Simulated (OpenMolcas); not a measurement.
# Re³⁺ among point charges: CASSCF and CASPT2 levels and susceptibility

Aim: the splitting of the states of Re³⁺ in the field of 6 point charges, its lowest levels with spin-orbit coupling and its magnetic susceptibility.

Method: state-averaged CASSCF and CASPT2, spin-orbit coupling by RASSI with atomic mean-field integrals. Code: OpenMolcas 26.06.

### Step 1. The atom as given

| Item | Value |
| --- | --- |
| Species | Re³⁺ (rhenium, Z = 75, 72 electrons) |
| Basis | ANO-RCC-VDZP [7s6p4d2f1g], 68 functions |
| Scalar Hamiltonian | DKH2, point nucleus |
| Inactive shells | 1s 2s 2p 3s 3p 3d 4s 4p 4d 4f 5s 5p |
| Active space | 4 electrons in 5 orbitals (5d) |
| Some configurations of this space | 5d⁴ |
| Orbitals | optimised for each spin and parity, averaged over all roots |

The outer shells:

5d4
```
5d [↑ ][↑ ][↑ ][↑ ][  ]
```

The ion sits among 6 point charges of -1.7 e arranged as an octahedron (Oh), 1.93 Å from the ion.

The work runs as a chain of OpenMolcas steps in one folder; each step below is one input file. Labels, J, g values, rates, χT and fits are worked out afterwards by a script from the matrices that RASSI stores. The input lists half of the charges; inversion (Group=XYZ) makes the rest.

### Step 2. GATEWAY and SEWARD: basis and integrals

File a.inp:

```
&GATEWAY
Coord
1

Re 0.0 0.0 0.0
Basis=ANO-RCC-VDZP
Group=XYZ
NoMove
AngMom=0.0 0.0 0.0
AMFI
XField
3 Angstrom 0
1.930000 0.000000 0.000000 -1.700000
0.000000 1.930000 0.000000 -1.700000
0.000000 0.000000 1.930000 -1.700000
&SEWARD
```

Started as:

```sh
> OMP_NUM_THREADS=1 MOLCAS_MEM=1689 MOLCAS_PROJECT=a pymolcas a.inp > a.log
```

Output:

```text
Basis set label: RE.ANO-RCC...7S6P4D2F1G.

      Electronic valence basis set:
      ------------------
      Associated Effective Charge  75.000000 au
      Associated Actual Charge     75.000000 au
      Nuclear Model: Point charge

      Shell  nPrim  nBasis  Cartesian Spherical Contaminant
         s      24       7        X
         p      21       6        X
         d      15       4                 X
         f      11       2                 X
         g       4       1                 X
                  Relativistic Douglas-Kroll-Hess integrals:
                    - DKH order of Hamiltonian: 2
                    - DKH order of Properties : 0
                  Atomic mean-field integrals
```

### Step 3. CASSCF: quintets of even parity, 5 roots

File a.inp:

```
&RASSCF
FileOrb=start.orb
Symmetry=1
Spin=5
nActEl=4 0 0
Inactive=15 19
Ras2=5 0
CIRoot=5 5 1
SDav=5
CIMx=300
Iter=120 100
PrWF=0.3
OrbListing=Nothing
MaxOrb=0
>>> COPY $Project.JobIph JOB001
```

Started as:

```sh
> OMP_NUM_THREADS=1 MOLCAS_MEM=1689 MOLCAS_PROJECT=a pymolcas a.inp > a.log
```

start.orb holds the contracted functions of the basis, ordered by shell, or the orbitals of the step before.

Output, shortened:

```text
[...]
      Number of active orbitals                  5
[...]
      Spin quantum number                      2.0
[...]
      Active orbitals                            5   0
[...]
      Number of CSFs                             5
      Number of root(s) required                 5
[...]
      Convergence after 10 iterations
[...]
      Natural orbitals and occupation numbers for root  1
      sym 1:   1.000000   1.000000   1.000000   1.000000   0.000000
      Natural orbitals and occupation numbers for root  2
      sym 1:   1.000000   1.000000  -0.000000   1.000000   1.000000
      Natural orbitals and occupation numbers for root  3
      sym 1:   1.000000   1.000000   1.000000   0.000000   1.000000
::    RASSCF root number  1 Total energy: -16683.24950710
::    RASSCF root number  2 Total energy: -16683.24950710
::    RASSCF root number  3 Total energy: -16683.17434388
::    RASSCF root number  4 Total energy: -16683.17434388
::    RASSCF root number  5 Total energy: -16683.17434388
```

### Step 4. Reference wave functions, triplets of even parity, 45 roots

File a.inp:

```
&RASSCF
FileOrb=start.orb
Symmetry=1
Spin=3
nActEl=4 0 0
Inactive=15 19
Ras2=5 0
CIRoot=45 45 1
SDav=45
CIMx=300
Iter=120 100
PrWF=0.3
OrbListing=Nothing
MaxOrb=0
>>> COPY $Project.JobIph JOB002
```

Output, shortened:

```text
[...]
      Number of active orbitals                  5
[...]
      Spin quantum number                      1.0
[...]
      Active orbitals                            5   0
[...]
      Number of CSFs                            45
      Number of root(s) required                45
[...]
      Convergence after  8 iterations
[...]
      Natural orbitals and occupation numbers for root  1
      sym 1:   1.000138   1.953644   0.013975   0.999845   0.032398
      Natural orbitals and occupation numbers for root  2
      sym 1:   1.954812   1.001143   0.031586   0.998791   0.013668
      Natural orbitals and occupation numbers for root  3
      sym 1:   0.998711   1.001223   0.031594   1.954811   0.013661
::    RASSCF root number  1 Total energy: -16683.24211282
::    RASSCF root number  2 Total energy: -16683.24211282
::    RASSCF root number  3 Total energy: -16683.24211282
[...]
::    RASSCF root number 27 Total energy: -16683.09130569
::    RASSCF root number 28 Total energy: -16683.08302459
::    RASSCF root number 29 Total energy: -16683.08302459
::    RASSCF root number 30 Total energy: -16683.07218240
```

### Step 5. CASSCF: singlets of even parity, 50 roots

File a.inp:

```
&RASSCF
FileOrb=start.orb
Symmetry=1
Spin=1
nActEl=4 0 0
Inactive=15 19
Ras2=5 0
CIRoot=50 50 1
SDav=50
CIMx=300
Iter=120 100
PrWF=0.3
OrbListing=Nothing
MaxOrb=0
>>> COPY $Project.JobIph JOB003
```

Started as:

```sh
> OMP_NUM_THREADS=1 MOLCAS_MEM=1689 MOLCAS_PROJECT=a pymolcas a.inp > a.log
```

Output, shortened:

```text
[...]
      Number of active orbitals                  5
[...]
      Spin quantum number                      0.0
[...]
      Active orbitals                            5   0
[...]
      Number of CSFs                            50
      Number of root(s) required                50
[...]
      Convergence after  8 iterations
[...]
      Natural orbitals and occupation numbers for root  1
      sym 1:   0.989183   1.910360   0.022417   0.068569   1.009472
      Natural orbitals and occupation numbers for root  2
      sym 1:   1.918935   1.089662   0.059524   0.015635   0.916244
      Natural orbitals and occupation numbers for root  3
      sym 1:   0.980502   1.018838   0.014915   0.060241   1.925504
::    RASSCF root number  1 Total energy: -16683.20405539
::    RASSCF root number  2 Total energy: -16683.20405539
::    RASSCF root number  3 Total energy: -16683.20405539
[...]
::    RASSCF root number 27 Total energy: -16683.06041694
::    RASSCF root number 28 Total energy: -16683.05364168
::    RASSCF root number 29 Total energy: -16683.02597106
::    RASSCF root number 30 Total energy: -16683.02597106
```

### Step 6. State interaction with spin-orbit coupling

File a.inp:

```
&RASSI
NrOfJobIphs=3 5 45 50
1 2 3 4 5
1 2 3 4 5 6 7 8 9 10 11 12 13 14 15 16 17 18 19 20 21 22 23 24 25 26 27
28 29 30 31 32 33 34 35 36 37 38 39 40 41 42 43 44 45
1 2 3 4 5 6 7 8 9 10 11 12 13 14 15 16 17 18 19 20 21 22 23 24 25 26 27
28 29 30 31 32 33 34 35 36 37 38 39 40 41 42 43 44 45 46 47 48 49 50
IphNames
JOB001
JOB002
JOB003
EJob
SpinOrbit
DIPRint=1.0
SOCoupling=1000.0
Subsets=2
Property=9
'ANGMOM' 1 'ANGMOM' 2 'ANGMOM' 3 'MLTPL  1' 1 'MLTPL  1' 2 'MLTPL  1' 3
'AMFI' 1 'AMFI' 2 'AMFI' 3
SOProperty=3
'ANGMOM' 1 'ANGMOM' 2 'ANGMOM' 3
```

Output, shortened:

```text
SPIN-FREE ENERGIES:
  (Shifted by EMIN (a.u.) =     -16683.2495071039)
 SF State       Relative EMIN(au)   Rel lowest level(eV)    D:o, cm**(-1)      L_eff
     1             0.0000000000        0.0000000000              0.0000         2.0
     2             0.0000000000        0.0000000000              0.0000         2.0
     6             0.0073942822        0.2012086701           1622.8574         3.9
     7             0.0073942822        0.2012086701           1622.8574         3.9
     8             0.0073942822        0.2012086701           1622.8574         3.9
    51             0.0454517136        1.2368041343           9975.4981         4.6
    52             0.0454517136        1.2368041343           9975.4981         4.6
    53             0.0454517136        1.2368041343           9975.4981         4.6
    54             0.0503009535        1.3687586747          11039.7832         4.9
    55             0.0503009535        1.3687586747          11039.7832         4.9
[...]
Eigenvalues of complex Hamiltonian:
   -----------------------------------
  (Shifted by EMIN (a.u.) =     -16683.2495071039)
 SO State       Relative EMIN(au)   Rel lowest level(eV)    D:o, cm**(-1)     J-value
     1            -0.0408516821        0.0000000000              0.0000         2.2
     2            -0.0258831303        0.4073150453           3285.2174         2.4
     3            -0.0258831303        0.4073150450           3285.2174         2.3
     4            -0.0258831303        0.4073150457           3285.2174         2.3
     5            -0.0151200026        0.7001946709           5647.4509         2.3
     6            -0.0151200026        0.7001946710           5647.4509         2.3
     7            -0.0114786563        0.7992807508           6446.6340         2.6
     8            -0.0114786563        0.7992807503           6446.6340         2.6
     9            -0.0114786563        0.7992807506           6446.6340         2.5
    10            -0.0042841303        0.9950537760           8025.6500         2.4
    11             0.0056549942        1.2655111309          10207.0356         2.9
[...]
```

These steps took 25 s in all on 1 thread of Arm Neoverse V1, shared host.

Spin-free states, with their symmetry labels:

| state | degeneracy | E (cm-1) | free-ion L (%) |
| --- | --- | --- | --- |
| 5E | 2 | 0 | D (100) |
| 3T1 | 3 | 1623 | H (41) |
| 1T2 | 3 | 9975 | G (52) |
| 1E | 2 | 11040 | I (60) |
| 3E | 2 | 15981 | H (86) |
| 3T1 | 3 | 16228 | H (46) |
| 5T2 | 3 | 16496 | D (100) |
| 3T2 | 3 | 16987 | F (55) |
| 1A1 | 1 | 17722 | G (42) |
| 3A1 | 1 | 18578 | G (100) |
| 3A2 | 1 | 19141 | F (100) |
| 3E | 2 | 22040 | D (51) |
| 1T2 | 3 | 23921 | I (61) |
| 1A2 | 1 | 23967 | I (92) |
| 1T1 | 3 | 25854 | G (45) |
| 3T1 | 3 | 27843 | G (38) |
| 1E | 2 | 28154 | D (49) |
| 3T2 | 3 | 29761 | D (35) |
| 3T1 | 3 | 33579 | H (46) |
| 3T2 | 3 | 34721 | H (51) |
| 3E | 2 | 36539 | D (47) |
| 1A1 | 1 | 37854 | G (71) |
| 3T2 | 3 | 38918 | G (45) |
| 1T1 | 3 | 39059 | G (43) |

With spin-orbit coupling:

```tsv
E (cm-1)	Degeneracy	Label	2S+1
0.0	1	A1	3
3285	3	T1	5
5647	2	E	5
6447	3	T2	5
8026	1	A2	5
10207	3	T2	3
11012	1	A1	5
11258	2	E	3
11448	3	T1	3
16229	3	T2	1
16924	2	E	1
18691	1	A1	3
19642	3	T1	3
20815	3	T1	3
21544	3	T2	5
22690	2	E	5
23441	3	T2	3
23501	3	T1	3
24261	3	T2	3
25719	3	T2	3
25828	3	T1	3
26206	2	E	3
26272	1	A1	1
26454	3	T1	3
```

The table of states holds 24 of 43 computed; the rest, higher up, is left out.

Powder χT (cm³ K/mol): 0.00 at 2 K, 0.00 at 5 K, 0.01 at 10 K, 0.01 at 20 K, 0.03 at 50 K, 0.07 at 100 K, 0.10 at 150 K, 0.13 at 200 K, 0.16 at 250 K, 0.20 at 300 K.

A ligand-field fit to the states below 45000 cm-1 gives 10Dq = 17040 cm-1, B = 740 cm-1 and C = 3069 cm-1 (C/B = 4.15), with a deviation of 286 cm-1.

### Step 7. CASPT2: IPEA 0.25, imaginary shift 0.1 (closed shells correlated: 5s 5p)

File a.inp:

```
>>> COPY JOB001 $Project.JobIph
&CASPT2
Multistate=5 1 2 3 4 5
NoMult
Frozen=14 16
IPEA=0.25
Imaginary=0.1
MaxIter=60
WThr=0.0 0.3 0.05
PrWF=0.5
NoMix
>>> COPY JOB002 $Project.JobIph
&CASPT2
Multistate=45 1 2 3 4 5 6 7 8 9 10 11 12 13 14 15 16 17 18 19 20 21 22
23 24 25 26 27 28 29 30 31 32 33 34 35 36 37 38 39 40 41 42 43 44 45
NoMult
Frozen=14 16
IPEA=0.25
Imaginary=0.1
MaxIter=60
WThr=0.0 0.3 0.05
PrWF=0.5
NoMix
>>> COPY JOB003 $Project.JobIph
&CASPT2
Multistate=50 1 2 3 4 5 6 7 8 9 10 11 12 13 14 15 16 17 18 19 20 21 22
23 24 25 26 27 28 29 30 31 32 33 34 35 36 37 38 39 40 41 42 43 44 45 46
47 48 49 50
NoMult
Frozen=14 16
IPEA=0.25
Imaginary=0.1
MaxIter=60
WThr=0.0 0.3 0.05
PrWF=0.5
NoMix
```

Output, shortened:

```text
[...]
      Active orbitals                            5   0
[...]
      E2 (Variational):          -0.1959189418
      Total energy:          -16683.4454260457
[...]
::    CASPT2 Root  1     Total energy: -16683.44542605
::    CASPT2 Root  2     Total energy: -16683.44542789
[...]
::    CASPT2 Root 27     Total energy: -16683.26207465
::    CASPT2 Root 28     Total energy: -16683.25886329
::    CASPT2 Root 29     Total energy: -16683.23934792
::    CASPT2 Root 30     Total energy: -16683.24094338
```

Time for this run: 12 s (1 thread of Arm Neoverse V1, shared host).

SS-CASPT2: lowest energy less the reference's lowest, -0.1959 hartree; reference weights 0.943 to 0.967.

States without spin-orbit coupling:

```csv
state,degeneracy,E (cm-1),free-ion L (%)
5E,2,0,D (100)
3T1,3,199,H (41)
1T2,3,8036,G (52)
1E,2,8883,I (60)
3T1,3,14552,H (46)
1A1,1,14827,G (42)
3E,2,15201,H (86)
3T2,3,15242,F (55)
5T2,3,16914,D (100)
3A2,1,16954,F (100)
3A1,1,17100,G (100)
3E,2,19861,D (51)
1T2,3,22386,I (61)
1A2,1,22818,I (92)
1T1,3,23937,G (45)
1E,2,24307,D (49)
3T1,3,26234,G (38)
3T2,3,27397,D (35)
3T1,3,33003,H (46)
3T2,3,33496,H (51)
1A1,1,34339,G (71)
3E,2,34957,D (47)
1T1,3,35533,G (43)
1T2,3,36062,F (57)
```

With spin-orbit coupling:

| E (cm-1) | Degeneracy | Label | 2S+1 |
| --- | --- | --- | --- |
| 0 | 1 | A1 | 3 |
| 3580 | 3 | T1 | 3 |
| 6110 | 2 | E | 5 |
| 6810 | 3 | T2 | 5 |
| 8970 | 1 | A2 | 5 |
| 10250 | 3 | T2 | 5 |
| 11210 | 2 | E | 3 |
| 11430 | 1 | A1 | 5 |
| 11690 | 3 | T1 | 5 |
| 15560 | 3 | T2 | 1 |
| 16180 | 2 | E | 1 |
| 18610 | 1 | A1 | 3 |
| 19640 | 3 | T1 | 3 |
| 21010 | 3 | T1 | 3 |
| 22090 | 3 | T2 | 5 |
| 22520 | 2 | E | 3 |
| 23600 | 3 | T1 | 3 |
| 23740 | 3 | T2 | 3 |
| 24020 | 3 | T2 | 3 |
| 25190 | 3 | T2 | 3 |
| 25210 | 1 | A1 | 1 |
| 25510 | 2 | E | 3 |
| 25780 | 3 | T1 | 3 |
| 26290 | 1 | A2 | 3 |

Powder χT (cm³ K/mol): 0.00 at 2 K, 0.00 at 5 K, 0.01 at 10 K, 0.01 at 20 K, 0.03 at 50 K, 0.06 at 100 K, 0.09 at 150 K, 0.12 at 200 K, 0.15 at 250 K, 0.18 at 300 K.

A ligand-field fit to the states below 45000 cm-1 gives 10Dq = 17369 cm-1, B = 596 cm-1 and C = 2925 cm-1 (C/B = 4.91), with a deviation of 534 cm-1.

### Step 8. The methods side by side

A. CASSCF
B. SS-CASPT2, IPEA 0.25, imaginary shift 0.1 (closed shells correlated: 5s 5p)

| method | ground state | first state of that spin (cm-1) | first gap with spin-orbit (cm-1) | χT at 300 K |
| --- | --- | --- | --- | --- |
| A | 5E | 5T2 16500 | 3285.2 | 0.20 |
| B | 5E | 5T2 16910 | 3578.0 | 0.18 |

### Step 9. What came out

| quantity | value |
| --- | --- |
| method | SS-CASPT2, IPEA 0.25, imaginary shift 0.1 (closed shells correlated: 5s 5p) |
| spin-free ground state | 5E, 2-fold in its orbital part |
| first state of the same spin within the active space | 5T2 at 16900 cm⁻¹ |
| lowest level | 1-fold A1 |
| next level | 3578.0 cm⁻¹ |
| χT at 300 K | 0.18 cm³ K/mol |
| effective moment at 300 K | 1.19 μB |

Cost by method:

```
                                              method  time of its own steps  time with the reference
                                           A. CASSCF                   25 s                     25 s
B. SS-CASPT2, IPEA 0.25, imaginary shift 0.1, +5s 5p                   12 s                     37 s
```

Times are of one thread on a shared host.

The spin-free ground state (5E) comes to 100 % from free-ion D terms and keeps the highest spin of the shell. χT at 300 K is 0.18, against 3.01 cm³ K/mol for the spin alone, so spin-orbit coupling lowers it. An active space of the d shell alone favours high spin; real ions in strong fields can be low spin. A ligand-field fit to the states below 45000 cm-1 gives 10Dq = 17369 cm-1, B = 596 cm-1 and C = 2925 cm-1 (C/B = 4.91), with a deviation of 534 cm-1. CASPT2 does not keep the components of a term degenerate, and the means are used. An orbital doublet at a regular site is open to a Jahn-Teller distortion, which this geometry leaves out. The field of point charges can differ much from that of real complexes. With metal d orbitals alone active, the gaps between spin states are rough; where two lie within a few thousand cm-1, their order is open. This is an electrostatic model: the charges have no orbitals.
